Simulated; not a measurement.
# The scandium atom (doublet): density functionals in def2-TZVPP

Aim: run the scandium atom (doublet) with a set of functionals in one basis and compare levels, spin and time.

Program: an electronic-structure code, Gaussian basis. Level of theory: def2-TZVPP, all electrons in the functionals, frozen cores in the correlation of double hybrids and RPA. These are calculated values, not measurements.

The runs, in order: SPW92, PBE, BLYP, revPBE, r2SCAN, B97M-V, PBE0, B3LYP, r2SCANh, r2SCAN0, BHLYP, CAM-B3LYP, wB97X-V, wB97M-V, HSE06, B2PLYP, PBE-QIDH, RPA-PBE.

## 1. The atom

A free atom, in its lowest state of this spin that the program finds.

1 atom, charge 0, spin multiplicity 2.

No dispersion term is added; B97M-V, wB97X-V, wB97M-V hold VV10 nonlocal correlation. B3LYP takes the VWN-RPA correlation. HSE06 is the plane-wave form.

## 2. SPW92 (unrestricted)

The input, in.yaml:

```yaml
crystal:
  periodic: [false, false, false]
  atoms:
    - {symbol: Sc, position_ang: [0.000000, 0.000000, 0.000000]}
basis:
  gaussian: {orbitals: def2-TZVPP}
magnetization: {spin_polarized: true, initial_magnetization: 1}
hamiltonian: {xc: {name: SPW92}}
```

The run is started by

```console
> dft run in.yaml --threads 1 --pin off --events-out ev --progress --plain --max-ram 3916MiB
```

Standard output:

```text
Functional definition: SPW92
  name "SPW92"
  cite "Dirac, Proc. Camb. Phil. Soc. 26, 376 (1930) doi:10.1017/S0305004100016108"
  cite "Slater, Phys. Rev. 81, 385 (1951) doi:10.1103/PhysRev.81.385"
  cite "Perdew & Wang, Phys. Rev. B 45, 13244 (1992) doi:10.1103/PhysRevB.45.13244"
  exchange = slater_x
  correlation = pw_c
439 factors; their error is unknown
mean field evaluation 1: about -20628.3157 eV, gradient 4.7e1 eV
mean field evaluation 2: about -20614.9208 eV, gradient 8.1e1 eV
mean field evaluation 4: about -20643.7381 eV, gradient 5.7e0 eV
mean field evaluation 8: about -20643.7755 eV, gradient 4.5e0 eV
mean field evaluation 16: about -20643.9381 eV, gradient 1.3e-4 eV
mean field evaluation 32: about -20643.6003 eV, gradient 5.2e0 eV
mean field evaluation 64: about -20643.9381 eV, gradient 8.0e-4 eV
mean field evaluation 96: about -20641.6356 eV, gradient 1.5e1 eV
mean field evaluation 128: about -20643.2903 eV, gradient 2.7e0 eV
mean field evaluation 160: about -20643.8928 eV, gradient 5.2e-5 eV
mean field -20643.93807659 eV, -758.6507313510 hartree, gradient 2.2e-7 eV, S^2 0.962829; 8 other end points of the search recorded, 0 dependent functions left out
reference -20643.93810087 eV, -758.6507322433 hartree; 11, 10 occupied and 53, 54 virtual orbitals, 439 factors
Total energy: -20643.93810087 eV, -758.6507322433 hartree
```

Run time: 6.5 s. Hardware: 1 thread of Intel Xeon, shared host.

From the report: ⟨S²⟩ of the determinant 0.963 (pure doublet: 0.75).

## 3. PBE (unrestricted)

Changes to in.yaml since step 2:

```diff
@@ -7,2 +7,3 @@
 magnetization: {spin_polarized: true, initial_magnetization: 1}
-hamiltonian: {xc: {name: SPW92}}
+hamiltonian: {xc: {name: PBE}}
+output: {orbitals: {seedname: orbitals}}
```

Same command.

Standard output (excerpt; [...] marks lines left out):

```text
Functional definition: PBE
  name "PBE"
  cite "Perdew, Burke & Ernzerhof, Phys. Rev. Lett. 77, 3865 (1996) doi:10.1103/PhysRevLett.77.3865"
  parent pbe
[...]
439 factors; their error is unknown
[...]
mean field -20690.97658886 eV, -760.3793647931 hartree, gradient 4.4e-6 eV, S^2 1.102271; 9 other end points of the search recorded, 0 dependent functions left out
reference -20690.97661412 eV, -760.3793657213 hartree; 11, 10 occupied and 53, 54 virtual orbitals, 439 factors
Total energy: -20690.97661412 eV, -760.3793657213 hartree
```

Run time: 12 s. Hardware: 1 thread of Intel Xeon, shared host.

From the report: ⟨S²⟩ of the determinant 1.102 (pure doublet: 0.75).

## 4. BLYP (unrestricted)

Changes to in.yaml since step 3:

```diff
@@ -7,3 +7,2 @@
 magnetization: {spin_polarized: true, initial_magnetization: 1}
-hamiltonian: {xc: {name: PBE}}
-output: {orbitals: {seedname: orbitals}}
+hamiltonian: {xc: {name: BLYP}}
```

Launched as before.

Standard output (excerpt; [...] marks lines left out):

```text
Functional definition: BLYP
  name "BLYP"
  cite "Becke, Phys. Rev. A 38, 3098 (1988) doi:10.1103/PhysRevA.38.3098"
  cite "Lee, Yang & Parr, Phys. Rev. B 37, 785 (1988) doi:10.1103/PhysRevB.37.785"
[...]
439 factors; their error is unknown
[...]
mean field -20697.70179413 eV, -760.6265115281 hartree, gradient 6.5e-6 eV, S^2 1.017209; 7 other end points of the search recorded, 0 dependent functions left out
reference -20697.70198222 eV, -760.6265184403 hartree; 11, 10 occupied and 53, 54 virtual orbitals, 439 factors
Total energy: -20697.70198222 eV, -760.6265184403 hartree
```

It took 12 s on 1 thread of Intel Xeon, shared host.

From the report: ⟨S²⟩ of the determinant 1.017 (pure doublet: 0.75).

## 5. revPBE (unrestricted)

Changes to in.yaml since step 4:

```diff
@@ -7,2 +7,2 @@
 magnetization: {spin_polarized: true, initial_magnetization: 1}
-hamiltonian: {xc: {name: BLYP}}
+hamiltonian: {xc: {name: revPBE}}
```

The command is unchanged.

Standard output (excerpt; [...] marks lines left out):

```text
Functional definition: revPBE
  name "revPBE"
  cite "Zhang & Yang, Phys. Rev. Lett. 80, 890 (1998) doi:10.1103/PhysRevLett.80.890"
  cite "Perdew, Burke & Ernzerhof, Phys. Rev. Lett. 77, 3865 (1996) doi:10.1103/PhysRevLett.77.3865"
[...]
439 factors; their error is unknown
[...]
mean field -20694.40549202 eV, -760.5053746597 hartree, gradient 3.2e-5 eV, S^2 1.171055; 9 other end points of the search recorded, 0 dependent functions left out
reference -20694.40552324 eV, -760.5053758073 hartree; 11, 10 occupied and 53, 54 virtual orbitals, 439 factors
Total energy: -20694.40552324 eV, -760.5053758073 hartree
```

Run time: 11 s. Hardware: 1 thread of Intel Xeon, shared host.

From the report: ⟨S²⟩ of the determinant 1.171 (pure doublet: 0.75).

## 6. r2SCAN (unrestricted)

Changes to in.yaml since step 5:

```diff
@@ -7,2 +7,2 @@
 magnetization: {spin_polarized: true, initial_magnetization: 1}
-hamiltonian: {xc: {name: revPBE}}
+hamiltonian: {xc: {name: r2SCAN}}
```

The command is unchanged.

Standard output (excerpt; [...] marks lines left out):

```text
Functional definition: r2SCAN
  name "r2SCAN"
  cite "Furness, Kaplan, Ning, Perdew & Sun, J. Phys. Chem. Lett. 11, 8208 (2020) doi:10.1021/acs.jpclett.0c02405"
  cite "Furness, Kaplan, Ning, Perdew & Sun, J. Phys. Chem. Lett. 11, 9248 (2020) doi:10.1021/acs.jpclett.0c03077"
  parent r2scan
[...]
439 factors; their error is unknown
[...]
mean field -20696.04686262 eV, -760.5656939170 hartree, gradient 1.3e-5 eV, S^2 1.252291; 12 other end points of the search recorded, 0 dependent functions left out
reference -20696.04689018 eV, -760.5656949298 hartree; 11, 10 occupied and 53, 54 virtual orbitals, 439 factors
Total energy: -20696.04689018 eV, -760.5656949298 hartree
```

Run time: 30 s. Hardware: 1 thread of Intel Xeon, shared host.

From the report: ⟨S²⟩ of the determinant 1.252 (pure doublet: 0.75). The determinant is far from a pure spin state, so its energy mixes those of several spin states (harmless only where they are near-degenerate, as at dissociation).

## 7. B97M-V (unrestricted)

Changes to in.yaml since step 6:

```diff
@@ -7,2 +7,2 @@
 magnetization: {spin_polarized: true, initial_magnetization: 1}
-hamiltonian: {xc: {name: r2SCAN}}
+hamiltonian: {xc: {name: B97M-V}}
```

Launched as before.

Standard output (excerpt; [...] marks lines left out):

```text
Functional definition: B97M-V
  name "B97M-V"
  cite "Mardirossian & Head-Gordon, J. Chem. Phys. 142, 074111 (2015) doi:10.1063/1.4907719"
  cite "Becke, J. Chem. Phys. 107, 8554 (1997) doi:10.1063/1.475007"
  cite "Vydrov & Van Voorhis, J. Chem. Phys. 133, 244103 (2010) doi:10.1063/1.3521275"
  # Of w^i u^j: cxij and so on, Table III.
[...]
  gx(w, u) = cx00 + cx01*u + cx02*u^2 + (cx10 + cx11*u)*w
  gss(w, u) = css00 + css02*u^2 + css10*w + (css32*w^3 + css42*w^4)*u^2
  gos(w, u) = cos00 + cos01*u + cos03*u^3 + cos10*w + cos32*w^3*u^2
[...]
      + integral(e_c_pw_mod_opposite_spin*gos(b97_w_opposite, b97_u_opposite)) + vv10(b, c)
439 factors; their error is unknown
[...]
mean field -20691.78794384 eV, -760.4091815387 hartree, gradient 6.8e-6 eV, S^2 0.963307; 6 other end points of the search recorded, 0 dependent functions left out
reference -20691.78798157 eV, -760.4091829249 hartree; 11, 10 occupied and 53, 54 virtual orbitals, 439 factors
Total energy: -20691.78798157 eV, -760.4091829249 hartree
```

Run time: 90 s. Hardware: 1 thread of Intel Xeon, shared host; peak memory 0.25 GiB.

From the report: ⟨S²⟩ of the determinant 0.963 (pure doublet: 0.75).

## 8. PBE0 (unrestricted)

Changes to in.yaml since step 7:

```diff
@@ -7,2 +7,3 @@
 magnetization: {spin_polarized: true, initial_magnetization: 1}
-hamiltonian: {xc: {name: B97M-V}}
+hamiltonian: {xc: {name: PBE0}}
+output: {orbitals: {seedname: orbitals}}
```

The command is unchanged.

Standard output:

```text
Functional definition: PBE0
  name "PBE0"
  cite "Adamo & Barone, J. Chem. Phys. 110, 6158 (1999) doi:10.1063/1.478522"
  cite "Perdew, Burke & Ernzerhof, Phys. Rev. Lett. 77, 3865 (1996) doi:10.1103/PhysRevLett.77.3865"
  parent pbe
  parameter a = 0.25
  parameter kappa = 0.804
  parameter beta = 0.06672455060314922
  exchange = (1 - a)*pbe_x(kappa = kappa, mu = beta*pi^2/3) + a*exact_x
  correlation = pbe_c(beta = beta)
542 factors; their error is unknown
mean field evaluation 1: about -20691.6399 eV, gradient 8.0e0 eV
mean field evaluation 2: about -20691.8243 eV, gradient 4.9e0 eV
mean field evaluation 4: about -20691.9173 eV, gradient 1.5e-1 eV
mean field evaluation 8: about -20691.9189 eV, gradient 1.1e-1 eV
mean field evaluation 16: about -20692.0484 eV, gradient 5.3e-4 eV
mean field evaluation 32: about -20692.0484 eV, gradient 1.1e-4 eV
mean field -20692.04841667 eV, -760.4187537385 hartree, gradient 1.5e-6 eV, S^2 0.873664; 5 other end points of the search recorded, 0 dependent functions left out
reference -20692.04843533 eV, -760.4187544241 hartree; 11, 10 occupied and 53, 54 virtual orbitals, 542 factors
Total energy: -20692.04843533 eV, -760.4187544241 hartree
```

Run time: 8 s. Hardware: 1 thread of Intel Xeon, shared host.

From the report: ⟨S²⟩ of the determinant 0.874 (pure doublet: 0.75).

## 9. B3LYP (unrestricted)

Changes to in.yaml since step 8:

```diff
@@ -7,3 +7,2 @@
 magnetization: {spin_polarized: true, initial_magnetization: 1}
-hamiltonian: {xc: {name: PBE0}}
-output: {orbitals: {seedname: orbitals}}
+hamiltonian: {xc: {name: B3LYP}}
```

Same command.

Standard output (excerpt; [...] marks lines left out):

```text
Functional definition: B3LYP
  name "B3LYP"
  cite "Stephens, Devlin, Chabalowski & Frisch, J. Phys. Chem. 98, 11623 (1994) doi:10.1021/j100096a001"
  cite "Becke, Phys. Rev. A 38, 3098 (1988) doi:10.1103/PhysRevA.38.3098"
  cite "Lee, Yang & Parr, Phys. Rev. B 37, 785 (1988) doi:10.1103/PhysRevB.37.785"
  cite "Vosko, Wilk & Nusair, Can. J. Phys. 58, 1200 (1980) doi:10.1139/p80-159"
[...]
542 factors; their error is unknown
[...]
mean field -20697.81710649 eV, -760.6307491792 hartree, gradient 3.8e-6 eV, S^2 0.824171; 5 other end points of the search recorded, 0 dependent functions left out
reference -20697.81724776 eV, -760.6307543708 hartree; 11, 10 occupied and 53, 54 virtual orbitals, 542 factors
Total energy: -20697.81724776 eV, -760.6307543708 hartree
```

Run time: 7 s. Hardware: 1 thread of Intel Xeon, shared host.

From the report: ⟨S²⟩ of the determinant 0.824 (pure doublet: 0.75).

## 10. r2SCANh (unrestricted)

Changes to in.yaml since step 9:

```diff
@@ -7,2 +7,2 @@
 magnetization: {spin_polarized: true, initial_magnetization: 1}
-hamiltonian: {xc: {name: B3LYP}}
+hamiltonian: {xc: {name: r2SCANh}}
```

Same command.

Standard output (excerpt; [...] marks lines left out):

```text
Functional definition: r2SCANh
  name "r2SCANh"
  cite "Bursch, Neugebauer, Ehlert & Grimme, J. Chem. Phys. 156, 134105 (2022) doi:10.1063/5.0086040"
  cite "Furness, Kaplan, Ning, Perdew & Sun, J. Phys. Chem. Lett. 11, 8208 (2020) doi:10.1021/acs.jpclett.0c02405"
  cite "Furness, Kaplan, Ning, Perdew & Sun, J. Phys. Chem. Lett. 11, 9248 (2020) doi:10.1021/acs.jpclett.0c03077"
  parent r2scan
[...]
470 factors; their error is unknown
[...]
mean field -20695.97779110 eV, -760.5631555854 hartree, gradient 2.3e-5 eV, S^2 1.169828; 7 other end points of the search recorded, 0 dependent functions left out
reference -20695.97781600 eV, -760.5631565004 hartree; 11, 10 occupied and 53, 54 virtual orbitals, 470 factors
Total energy: -20695.97781600 eV, -760.5631565004 hartree
```

Run time: 18 s. Hardware: 1 thread of Intel Xeon, shared host.

From the report: ⟨S²⟩ of the determinant 1.170 (pure doublet: 0.75).

## 11. r2SCAN0 (unrestricted)

Changes to in.yaml since step 10:

```diff
@@ -7,2 +7,2 @@
 magnetization: {spin_polarized: true, initial_magnetization: 1}
-hamiltonian: {xc: {name: r2SCANh}}
+hamiltonian: {xc: {name: r2SCAN0}}
```

The command is unchanged.

Standard output (excerpt; [...] marks lines left out):

```text
Functional definition: r2SCAN0
  name "r2SCAN0"
  cite "Bursch, Neugebauer, Ehlert & Grimme, J. Chem. Phys. 156, 134105 (2022) doi:10.1063/5.0086040"
  cite "Furness, Kaplan, Ning, Perdew & Sun, J. Phys. Chem. Lett. 11, 8208 (2020) doi:10.1021/acs.jpclett.0c02405"
  cite "Furness, Kaplan, Ning, Perdew & Sun, J. Phys. Chem. Lett. 11, 9248 (2020) doi:10.1021/acs.jpclett.0c03077"
  parent r2scan
[...]
542 factors; their error is unknown
[...]
mean field -20695.90231276 eV, -760.5603818074 hartree, gradient 1.8e-5 eV, S^2 1.028878; 6 other end points of the search recorded, 0 dependent functions left out
reference -20695.90233372 eV, -760.5603825778 hartree; 11, 10 occupied and 53, 54 virtual orbitals, 542 factors
Total energy: -20695.90233372 eV, -760.5603825778 hartree
```

Wall time 29 s (1 thread of Intel Xeon, shared host).

From the report: ⟨S²⟩ of the determinant 1.029 (pure doublet: 0.75).

(Continued in part 2 of 2.)
